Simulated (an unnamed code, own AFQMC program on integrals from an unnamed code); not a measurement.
# NiH₂O+ (doublet): quantum Monte Carlo beside coupled cluster, def2-SVP

Aim: compute NiH₂O+ (doublet) with auxiliary-field quantum Monte Carlo on the same integrals as coupled cluster, and set the energies side by side.

Program: unnamed code, Gaussian basis, and an in-house AFQMC program on its integrals; all values are calculated. Level of theory: def2-SVP, frozen cores. These are calculated values, not measurements.

To be run: PBE (unrestricted); CCSD(T) on UHF; r2SCAN (unrestricted); PBE0 (unrestricted); B3LYP (unrestricted); CCSDT(Q) on UHF; wB97M-V (unrestricted); B2PLYP (unrestricted); CCSD(T) on UHF; CCSD(T) on UHF; PBE (unrestricted); r2SCAN (unrestricted); PBE0 (unrestricted); B3LYP (unrestricted); wB97M-V (unrestricted); B2PLYP (unrestricted); Phaseless AFQMC, CISD trial on UHF.

## (1) The geometry

The geometry is a PBE0/def2-TZVP stationary point (not a proven minimum) of the parent state, kept for this charge and spin.

4 atoms, charge 1, spin multiplicity 2.

Atoms are counted from 1 here; the program's logs count them from 0.

Bond lengths: Ni1–O2 2.146 Å, O2–H3 0.962 Å, O2–H4 0.962 Å. Angles: Ni1–O2–H3 125.8°, Ni1–O2–H4 125.8°, H3–O2–H4 108.3°.

Geometry (Å):

```tsv
atom	x (Å)	y (Å)	z (Å)
Ni1	0.0000	0.0000	0.5188
O2	0.0000	0.0000	-1.6273
H3	0.0000	0.7798	-2.1907
H4	0.0000	-0.7798	-2.1907
```

## (2) PBE (unrestricted)

in.yaml reads:

```yaml
crystal:
  periodic: [false, false, false]
  atoms:
    - {symbol: Ni, position_ang: [0.000000, 0.000000, 0.518829]}
    - {symbol: O, position_ang: [0.000000, 0.000000, -1.627289]}
    - {symbol: H, position_ang: [0.000000, 0.779808, -2.190693]}
    - {symbol: H, position_ang: [0.000000, -0.779808, -2.190693]}
basis:
  gaussian: {orbitals: def2-SVP}
total_charge: 1
magnetization: {spin_polarized: true, initial_magnetization: 1}
hamiltonian: {xc: {name: PBE}}
output: {orbitals: {seedname: orbitals}}
```

On the command line:

```console
> dft run in.yaml --threads 1 --pin off --events-out ev --progress --plain --max-ram 5632MiB --backend cpu
```

The program printed:

```text
Functional definition: PBE
  name "PBE"
  cite "Perdew, Burke & Ernzerhof, Phys. Rev. Lett. 77, 3865 (1996) doi:10.1103/PhysRevLett.77.3865"
  parent pbe
  parameter kappa = 0.804
  parameter beta = 0.06672455060314922
  exchange = pbe_x(kappa = kappa, mu = beta*pi^2/3)
  correlation = pbe_c(beta = beta)
651 factors; their error is unknown
mean field evaluation 1: about -43074.1290 eV, gradient 9.0e1 eV
mean field evaluation 2: about -42532.9084 eV, gradient 1.5e2 eV
mean field evaluation 4: about -42888.5993 eV, gradient 1.9e2 eV
mean field evaluation 8: about -43098.7859 eV, gradient 4.9e0 eV
mean field evaluation 16: about -43098.9431 eV, gradient 1.5e-2 eV
mean field evaluation 32: about -43097.0564 eV, gradient 1.6e1 eV
mean field evaluation 64: about -43098.9431 eV, gradient 1.9e-6 eV
mean field evaluation 96: about -43098.8021 eV, gradient 9.1e-1 eV
mean field evaluation 128: about -43098.8480 eV, gradient 3.4e0 eV
mean field evaluation 160: about -43095.7257 eV, gradient 8.3e0 eV
mean field evaluation 192: about -43098.9299 eV, gradient 6.0e-3 eV
mean field -43098.94312120 eV, -1583.8569461911 hartree, gradient 5.9e-6 eV, S^2 0.902051; 7 other end points of the search recorded, 0 dependent functions left out
reference -43098.94316887 eV, -1583.8569479429 hartree; 19, 18 occupied and 36, 37 virtual orbitals, 651 factors
Total energy: -43098.94316887 eV, -1583.8569479429 hartree
```

Wall time 17 s (1 thread of AMD EPYC 7R13 (Zen 3), shared host); peak memory 1.8 GiB.

From the report: ⟨S²⟩ of the determinant 0.902 (pure doublet: 0.75).

## (3) CCSD(T) on UHF

in.yaml, as its differences from that of step 2:

```diff
@@ -11,3 +11,2 @@
 magnetization: {spin_polarized: true, initial_magnetization: 1}
-hamiltonian: {xc: {name: PBE}}
-output: {orbitals: {seedname: orbitals}}
+correlation: {method: ccsd_t, electrons: outside_noble_gas, hamiltonian_folder: ham}
```

On the command line:

```console
> dft run in.yaml --threads 1 --pin off --events-out ev --progress --plain --max-ram 16896MiB --backend cuda --devices 0, --max-vram 18GiB
```

The program printed, cut to the lines that bear on the results:

```text
Functional definition: HF
  name "HF"
  cite "Fock, Z. Phys. 61, 126 (1930) doi:10.1007/BF01340294"
  parent pbe
[...]
568 factors; integrals over basis functions are off by at most 7.3e-4 eV
[...]
mean field -43059.10953626 eV, -1582.3930889450 hartree, gradient 8.2e-11 eV, S^2 1.729500; 46 other end points of the search recorded, 0 dependent functions left out
determinant -43059.10953626 eV, -1582.3930889450 hartree, with singles and doubles -43069.26402846 eV, -1582.7662596503 hartree
determinant -43059.10945129 eV, -1582.3930858224 hartree, with singles and doubles -43069.26330767 eV, -1582.7662331617 hartree
determinant -43058.99106656 eV, -1582.3887352636 hartree, with singles and doubles -43069.12809076 eV, -1582.7612640319 hartree
determinant -43058.94973032 eV, -1582.3872161850 hartree, with singles and doubles -43069.07302980 eV, -1582.7592405788 hartree
[...]
determinant -43058.29761062 eV, -1582.3632512280 hartree, with singles and doubles -43070.05980773 eV, -1582.7955039991 hartree
determinant -43058.23554121 eV, -1582.3609702191 hartree, with singles and doubles -43070.03970970 eV, -1582.7947654099 hartree
determinant -43058.23380783 eV, -1582.3609065185 hartree, with singles and doubles -43069.98189911 eV, -1582.7926409101 hartree
determinant -43058.23340703 eV, -1582.3608917896 hartree, with singles and doubles -43070.03719651 eV, -1582.7946730521 hartree
10 core orbitals not correlated: weight in the atoms' cores, before any rotation towards them, 1.000 or more for the frozen orbitals, at most 0.000 for the correlated occupied ones
reference -43058.37965487 eV, -1582.3662662985 hartree; 9, 8 occupied and 36, 37 virtual orbitals, 568 factors
second order -11.99174880 eV of doubles, -0.00000000 eV of singles
cycle   1  -11.70155809 eV  change    9.9e-7 eV  update   5.5e-6
perturbative correction -0.22735428 eV, -0.0083551157 hartree
Total energy: -43070.30856725 eV, -1582.8046457426 hartree
```

Wall time 40 s (1 × NVIDIA H100 80GB HBM3 with 1 thread of AMD EPYC 7R13 (Zen 3), shared host); peak host memory 1.8 GiB.

From the report: ⟨S²⟩ of the determinant 0.751 (pure doublet: 0.75); correlation -11.9289 eV; T1 0.030; largest double amplitude 0.04.

This run also writes the integrals to the folder ham.

## (4) r2SCAN (unrestricted)

in.yaml, as its differences from that of step 3:

```diff
@@ -11,2 +11,2 @@
 magnetization: {spin_polarized: true, initial_magnetization: 1}
-correlation: {method: ccsd_t, electrons: outside_noble_gas, hamiltonian_folder: ham}
+hamiltonian: {xc: {name: r2SCAN}}
```

On the command line:

```console
> dft run in.yaml --threads 1 --pin off --events-out ev --progress --plain --max-ram 5632MiB --backend cpu
```

The program printed, cut to the lines that bear on the results:

```text
Functional definition: r2SCAN
  name "r2SCAN"
  cite "Furness, Kaplan, Ning, Perdew & Sun, J. Phys. Chem. Lett. 11, 8208 (2020) doi:10.1021/acs.jpclett.0c02405"
  cite "Furness, Kaplan, Ning, Perdew & Sun, J. Phys. Chem. Lett. 11, 9248 (2020) doi:10.1021/acs.jpclett.0c03077"
  parent r2scan
[...]
651 factors; their error is unknown
[...]
mean field -43106.47482629 eV, -1584.1337312483 hartree, gradient 8.7e-6 eV, S^2 1.036935; 8 other end points of the search recorded, 0 dependent functions left out
reference -43106.47484844 eV, -1584.1337320622 hartree; 19, 18 occupied and 36, 37 virtual orbitals, 651 factors
Total energy: -43106.47484844 eV, -1584.1337320622 hartree
```

It took 30 s on 1 thread of AMD EPYC 7R13 (Zen 3), shared host; peak memory 1.8 GiB.

From the report: ⟨S²⟩ of the determinant 1.037 (pure doublet: 0.75).

## (5) PBE0 (unrestricted)

in.yaml, as its differences from that of step 4:

```diff
@@ -11,2 +11,3 @@
 magnetization: {spin_polarized: true, initial_magnetization: 1}
-hamiltonian: {xc: {name: r2SCAN}}
+hamiltonian: {xc: {name: PBE0}}
+output: {orbitals: {seedname: orbitals}}
```

Same command.

The program printed, cut to the lines that bear on the results:

```text
Functional definition: PBE0
  name "PBE0"
  cite "Adamo & Barone, J. Chem. Phys. 110, 6158 (1999) doi:10.1063/1.478522"
  cite "Perdew, Burke & Ernzerhof, Phys. Rev. Lett. 77, 3865 (1996) doi:10.1103/PhysRevLett.77.3865"
  parent pbe
[...]
568 factors; integrals over basis functions are off by at most 7.3e-4 eV
[...]
mean field -43099.50703975 eV, -1583.8776698157 hartree, gradient 2.6e-6 eV, S^2 0.877174; 6 other end points of the search recorded, 0 dependent functions left out
reference -43099.50707604 eV, -1583.8776711494 hartree; 19, 18 occupied and 36, 37 virtual orbitals, 568 factors
Total energy: -43099.50707604 eV, -1583.8776711494 hartree
```

Wall time 12 s (1 thread of AMD EPYC 7R13 (Zen 3), shared host); peak memory 1.8 GiB.

From the report: ⟨S²⟩ of the determinant 0.877 (pure doublet: 0.75).

## (6) B3LYP (unrestricted)

in.yaml, as its differences from that of step 5:

```diff
@@ -11,3 +11,2 @@
 magnetization: {spin_polarized: true, initial_magnetization: 1}
-hamiltonian: {xc: {name: PBE0}}
-output: {orbitals: {seedname: orbitals}}
+hamiltonian: {xc: {name: B3LYP}}
```

The command is unchanged.

The program printed, cut to the lines that bear on the results:

```text
Functional definition: B3LYP
  name "B3LYP"
  cite "Stephens, Devlin, Chabalowski & Frisch, J. Phys. Chem. 98, 11623 (1994) doi:10.1021/j100096a001"
  cite "Becke, Phys. Rev. A 38, 3098 (1988) doi:10.1103/PhysRevA.38.3098"
  cite "Lee, Yang & Parr, Phys. Rev. B 37, 785 (1988) doi:10.1103/PhysRevB.37.785"
  cite "Vosko, Wilk & Nusair, Can. J. Phys. 58, 1200 (1980) doi:10.1139/p80-159"
[...]
568 factors; integrals over basis functions are off by at most 7.3e-4 eV
[...]
mean field -43109.30501013 eV, -1584.2377385859 hartree, gradient 5.6e-6 eV, S^2 0.914868; 5 other end points of the search recorded, 0 dependent functions left out
reference -43109.30521818 eV, -1584.2377462317 hartree; 19, 18 occupied and 36, 37 virtual orbitals, 568 factors
Total energy: -43109.30521818 eV, -1584.2377462317 hartree
```

Wall time 13 s (1 thread of AMD EPYC 7R13 (Zen 3), shared host); peak memory 1.8 GiB.

From the report: ⟨S²⟩ of the determinant 0.915 (pure doublet: 0.75).

## (7) CCSDT(Q) on UHF

in.yaml, as its differences from that of step 6:

```diff
@@ -11,2 +11,2 @@
 magnetization: {spin_polarized: true, initial_magnetization: 1}
-hamiltonian: {xc: {name: B3LYP}}
+correlation: {method: ccsdt_q, electrons: outside_noble_gas}
```

On the command line:

```console
> dft run in.yaml --threads 1 --pin off --events-out ev --progress --plain --max-ram 16896MiB --backend cuda --devices 0, --max-vram 18GiB
```

The program printed, cut to the lines that bear on the results:

```text
Functional definition: HF
  name "HF"
  cite "Fock, Z. Phys. 61, 126 (1930) doi:10.1007/BF01340294"
  parent pbe
[...]
990 factors; integrals over basis functions are off by at most 2.4e-7 eV
[...]
mean field -43059.10968600 eV, -1582.3930944478 hartree, gradient 1.5e-10 eV, S^2 1.729498; 47 other end points of the search recorded, 0 dependent functions left out
determinant -43059.10968600 eV, -1582.3930944478 hartree, with singles and doubles -43069.26421834 eV, -1582.7662666281 hartree
determinant -43059.10960035 eV, -1582.3930913002 hartree, with singles and doubles -43069.26348821 eV, -1582.7662397964 hartree
determinant -43058.99121099 eV, -1582.3887405715 hartree, with singles and doubles -43069.12828590 eV, -1582.7612712033 hartree
determinant -43058.94987805 eV, -1582.3872216137 hartree, with singles and doubles -43069.07323025 eV, -1582.7592479455 hartree
[...]
determinant -43058.23400071 eV, -1582.3609136068 hartree, with singles and doubles -43069.98216529 eV, -1582.7926506918 hartree
determinant -43058.23361152 eV, -1582.3608993042 hartree, with singles and doubles -43070.03747169 eV, -1582.7946831648 hartree
determinant -43057.24450421 eV, -1582.3245502811 hartree, with singles and doubles -43070.16652498 eV, -1582.7994257855 hartree
10 core orbitals not correlated: weight in the atoms' cores, before any rotation towards them, 1.000 or more for the frozen orbitals, at most 0.000 for the correlated occupied ones
reference -43058.37983060 eV, -1582.3662727564 hartree; 9, 8 occupied and 36, 37 virtual orbitals, 990 factors
second order -11.99186076 eV of doubles, -0.00000000 eV of singles
cycle   1  -11.39199641 eV  change    6.0e-1 eV  update   8.1e-2
[...]
cycle   6  -11.93481974 eV  change   -1.3e-6 eV  update   1.1e-6
perturbative correction -0.00160909 eV, -0.0000591331 hartree
Total energy: -43070.31625944 eV, -1582.8049284253 hartree
```

Wall time 89 s (1 × NVIDIA H100 80GB HBM3 with 1 thread of AMD EPYC 7R13 (Zen 3), shared host); peak host memory 1.8 GiB.

From the report: ⟨S²⟩ of the determinant 0.751 (pure doublet: 0.75); correlation -11.9364 eV; T1 0.021; largest double amplitude 0.04.

## (8) wB97M-V (unrestricted)

in.yaml, as its differences from that of step 7:

```diff
@@ -11,2 +11,3 @@
 magnetization: {spin_polarized: true, initial_magnetization: 1}
-correlation: {method: ccsdt_q, electrons: outside_noble_gas}
+hamiltonian: {xc: {name: wB97M-V}}
+output: {orbitals: {seedname: orbitals}}
```

On the command line:

```console
> dft run in.yaml --threads 1 --pin off --events-out ev --progress --plain --max-ram 5632MiB --backend cpu
```

The program printed, cut to the lines that bear on the results:

```text
Functional definition: wB97M-V
  name "wB97M-V"
  cite "Mardirossian & Head-Gordon, J. Chem. Phys. 144, 214110 (2016) doi:10.1063/1.4952647"
  cite "Becke, J. Chem. Phys. 107, 8554 (1997) doi:10.1063/1.475007"
  cite "Vydrov & Van Voorhis, J. Chem. Phys. 133, 244103 (2010) doi:10.1063/1.3521275"
  # Of w^i u^j: cxij and so on, Table III.
[...]
  gx(w, u) = 1 - cx + cx01*u + cx10*w
  gss(w, u) = css00 + css04*u^4 + css10*w + css20*w^2 + css43*w^4*u^3
  gos(w, u) = cos00 + cos10*w + (cos20 + cos21*u)*w^2 + (cos60 + cos61*u)*w^6
[...]
      + integral(e_c_pw_mod_opposite_spin*gos(b97_w_opposite, b97_u_opposite)) + vv10(b, c)
568 factors; integrals over basis functions are off by at most 7.3e-4 eV
107 factors; integrals over basis functions are off by at most 2.5e-4 eV
[...]
mean field -43105.25868620 eV, -1584.0890389243 hartree, gradient 9.9e-6 eV, S^2 0.836290; 6 other end points of the search recorded, 0 dependent functions left out
reference -43105.25873619 eV, -1584.0890407611 hartree; 19, 18 occupied and 36, 37 virtual orbitals, 568 factors
Total energy: -43105.25873619 eV, -1584.0890407611 hartree
```

It took 62 s on 1 thread of AMD EPYC 7R13 (Zen 3), shared host; peak memory 1.8 GiB.

From the report: ⟨S²⟩ of the determinant 0.836 (pure doublet: 0.75).

## (9) B2PLYP (unrestricted)

in.yaml, as its differences from that of step 8:

```diff
@@ -11,3 +11,3 @@
 magnetization: {spin_polarized: true, initial_magnetization: 1}
-hamiltonian: {xc: {name: wB97M-V}}
-output: {orbitals: {seedname: orbitals}}
+hamiltonian: {xc: {name: B2PLYP}}
+correlation: {electrons: outside_noble_gas}
```

Launched as before.

The program printed, cut to the lines that bear on the results:

```text
Functional definition: B2PLYP
  name "B2PLYP"
  cite "Grimme, J. Chem. Phys. 124, 034108 (2006) doi:10.1063/1.2148954"
  cite "Becke, Phys. Rev. A 38, 3098 (1988) doi:10.1103/PhysRevA.38.3098"
  cite "Lee, Yang & Parr, Phys. Rev. B 37, 785 (1988) doi:10.1103/PhysRevB.37.785"
[...]
568 factors; integrals over basis functions are off by at most 7.3e-4 eV
[...]
mean field -43093.84845251 eV, -1583.6697205702 hartree, gradient 5.7e-10 eV, S^2 1.005044; 11 other end points of the search recorded, 0 dependent functions left out
10 core orbitals not correlated: weight in the atoms' cores, before any rotation towards them, 1.000 or more for the frozen orbitals, at most 0.000 for the correlated occupied ones
reference -43093.84858306 eV, -1583.6697253677 hartree; 9, 8 occupied and 36, 37 virtual orbitals, 568 factors
second order -14.39719091 eV of doubles, -0.00000000 eV of singles
Total energy: -43097.73582460 eV, -1583.8125788596 hartree
```

Run time: 34 s. Hardware: 1 thread of AMD EPYC 7R13 (Zen 3), shared host; peak memory 1.8 GiB.

From the report: ⟨S²⟩ of the determinant 1.005 (pure doublet: 0.75).

## (10) CCSD(T) on UHF

in.yaml, as its differences from that of step 9:

```diff
@@ -8,6 +8,5 @@
 basis:
-  gaussian: {orbitals: def2-SVP}
+  gaussian: {orbitals: def2-TZVPP}
 total_charge: 1
 magnetization: {spin_polarized: true, initial_magnetization: 1}
-hamiltonian: {xc: {name: B2PLYP}}
-correlation: {electrons: outside_noble_gas}
+correlation: {method: ccsd_t, electrons: outside_noble_gas}
```

On the command line:

```console
> dft run in.yaml --threads 1 --pin off --events-out ev --progress --plain --max-ram 16896MiB --backend cuda --devices 0, --max-vram 18GiB
```

The program printed, cut to the lines that bear on the results:

```text
Functional definition: HF
  name "HF"
  cite "Fock, Z. Phys. 61, 126 (1930) doi:10.1007/BF01340294"
  parent pbe
[...]
810 factors; integrals over basis functions are off by at most 1.4e-3 eV
[...]
mean field -43067.21307441 eV, -1582.6908884790 hartree, gradient 1.5e-10 eV, S^2 1.730426; 48 other end points of the search recorded, 0 dependent functions left out
determinant -43067.21307441 eV, -1582.6908884790 hartree, with singles and doubles -43081.84425668 eV, -1583.2285745101 hartree
determinant -43067.21292171 eV, -1582.6908828674 hartree, with singles and doubles -43081.84680409 eV, -1583.2286681258 hartree
determinant -43067.09276185 eV, -1582.6864670739 hartree, with singles and doubles -43081.74274057 eV, -1583.2248438618 hartree
determinant -43067.04779021 eV, -1582.6848143968 hartree, with singles and doubles -43081.69331939 eV, -1583.2230276670 hartree
[...]
determinant -43066.75653895 eV, -1582.6741111104 hartree, with singles and doubles -43083.10358306 eV, -1583.2748539010 hartree
determinant -43066.70359628 eV, -1582.6721655032 hartree, with singles and doubles -43083.08066959 eV, -1583.2740118464 hartree
determinant -43066.70242643 eV, -1582.6721225120 hartree, with singles and doubles -43083.07990021 eV, -1583.2739835722 hartree
determinant -43066.57160845 eV, -1582.6673150399 hartree, with singles and doubles -43083.18757229 eV, -1583.2779404482 hartree
10 core orbitals not correlated: weight in the atoms' cores, before any rotation towards them, 1.000 or more for the frozen orbitals, at most 0.000 for the correlated occupied ones
reference -43066.95296045 eV, -1582.6813294673 hartree; 9, 8 occupied and 104, 105 virtual orbitals, 810 factors
second order -17.22943544 eV of doubles, -0.00000000 eV of singles
cycle   1  -16.33772568 eV  change   -1.8e-6 eV  update   5.0e-6
perturbative correction -0.53532817 eV, -0.0196729473 hartree
Total energy: -43083.82601429 eV, -1583.3014027591 hartree
```

It took 94 s on 1 × NVIDIA H100 80GB HBM3 with 1 thread of AMD EPYC 7R13 (Zen 3), shared host; peak host memory 1.8 GiB.

From the report: ⟨S²⟩ of the determinant 0.753 (pure doublet: 0.75); correlation -16.8731 eV; T1 0.015; largest double amplitude 0.03.

## (11) CCSD(T) on UHF

in.yaml, as its differences from that of step 10:

```diff
@@ -8,3 +8,3 @@
 basis:
-  gaussian: {orbitals: def2-TZVPP}
+  gaussian: {orbitals: "def2-QZVPP.json"}
 total_charge: 1
```

Same command.

The program printed, cut to the lines that bear on the results:

```text
Functional definition: HF
  name "HF"
  cite "Fock, Z. Phys. 61, 126 (1930) doi:10.1007/BF01340294"
  parent pbe
[...]
1410 factors; integrals over basis functions are off by at most 8.7e-4 eV
[...]
mean field -43068.20795823 eV, -1582.7274497852 hartree, gradient 1.7e-9 eV, S^2 1.731242; 47 other end points of the search recorded, 0 dependent functions left out
determinant -43068.20795823 eV, -1582.7274497852 hartree, with singles and doubles -43083.95017471 eV, -1583.3059655701 hartree
determinant -43068.20780652 eV, -1582.7274442098 hartree, with singles and doubles -43083.95306857 eV, -1583.3060719177 hartree
determinant -43068.08922689 eV, -1582.7230864888 hartree, with singles and doubles -43083.82095949 eV, -1583.3012169987 hartree
determinant -43068.04512309 eV, -1582.7214657041 hartree, with singles and doubles -43083.77023642 eV, -1583.2993529600 hartree
[...]
determinant -43067.67257031 eV, -1582.7077746418 hartree, with singles and doubles -43085.05980236 eV, -1583.3467436343 hartree
determinant -43067.67149806 eV, -1582.7077352375 hartree, with singles and doubles -43085.05899733 eV, -1583.3467140498 hartree
determinant -43067.55044369 eV, -1582.7032865713 hartree, with singles and doubles -43085.17761717 eV, -1583.3510732488 hartree
determinant -43066.44905740 eV, -1582.6628113717 hartree, with singles and doubles -43085.24621769 eV, -1583.3535942715 hartree
10 core orbitals not correlated: weight in the atoms' cores, before any rotation towards them, 1.000 or more for the frozen orbitals, at most 0.000 for the correlated occupied ones
reference -43067.92533330 eV, -1582.7170635105 hartree; 9, 8 occupied and 198, 199 virtual orbitals, 1410 factors
second order -18.39508803 eV of doubles, -0.00000000 eV of singles
cycle   1  -17.35250983 eV  change   -1.9e-6 eV  update   5.2e-6
perturbative correction -0.64922698 eV, -0.0238586514 hartree
Total energy: -43085.92707010 eV, -1583.3786151360 hartree
```

Wall time 2.2 min (1 × NVIDIA H100 80GB HBM3 with 1 thread of AMD EPYC 7R13 (Zen 3), shared host); peak host memory 1.8 GiB.

From the report: ⟨S²⟩ of the determinant 0.753 (pure doublet: 0.75); correlation -18.0017 eV; T1 0.015; largest double amplitude 0.02.

## (12) PBE (unrestricted)

in.yaml, as its differences from that of step 11:

```diff
@@ -8,5 +8,6 @@
 basis:
-  gaussian: {orbitals: "def2-QZVPP.json"}
+  gaussian: {orbitals: def2-TZVP}
 total_charge: 1
 magnetization: {spin_polarized: true, initial_magnetization: 1}
-correlation: {method: ccsd_t, electrons: outside_noble_gas}
+hamiltonian: {xc: {name: PBE}}
+output: {orbitals: {seedname: orbitals}}
```

On the command line:

```console
> dft run in.yaml --threads 1 --pin off --events-out ev --progress --plain --max-ram 5632MiB --backend cpu
```

The program printed, cut to the lines that bear on the results:

```text
Functional definition: PBE
  name "PBE"
  cite "Perdew, Burke & Ernzerhof, Phys. Rev. Lett. 77, 3865 (1996) doi:10.1103/PhysRevLett.77.3865"
  parent pbe
[...]
686 factors; their error is unknown
[...]
mean field -43108.04661727 eV, -1584.1914935012 hartree, gradient 5.4e-6 eV, S^2 0.751964; 13 other end points of the search recorded, 0 dependent functions left out
reference -43108.04664568 eV, -1584.1914945452 hartree; 19, 18 occupied and 69, 70 virtual orbitals, 686 factors
Total energy: -43108.04664568 eV, -1584.1914945452 hartree
```

It took 21 s on 1 thread of AMD EPYC 7R13 (Zen 3), shared host; peak memory 1.8 GiB.

From the report: ⟨S²⟩ of the determinant 0.752 (pure doublet: 0.75).

[end of part 1 of 2]
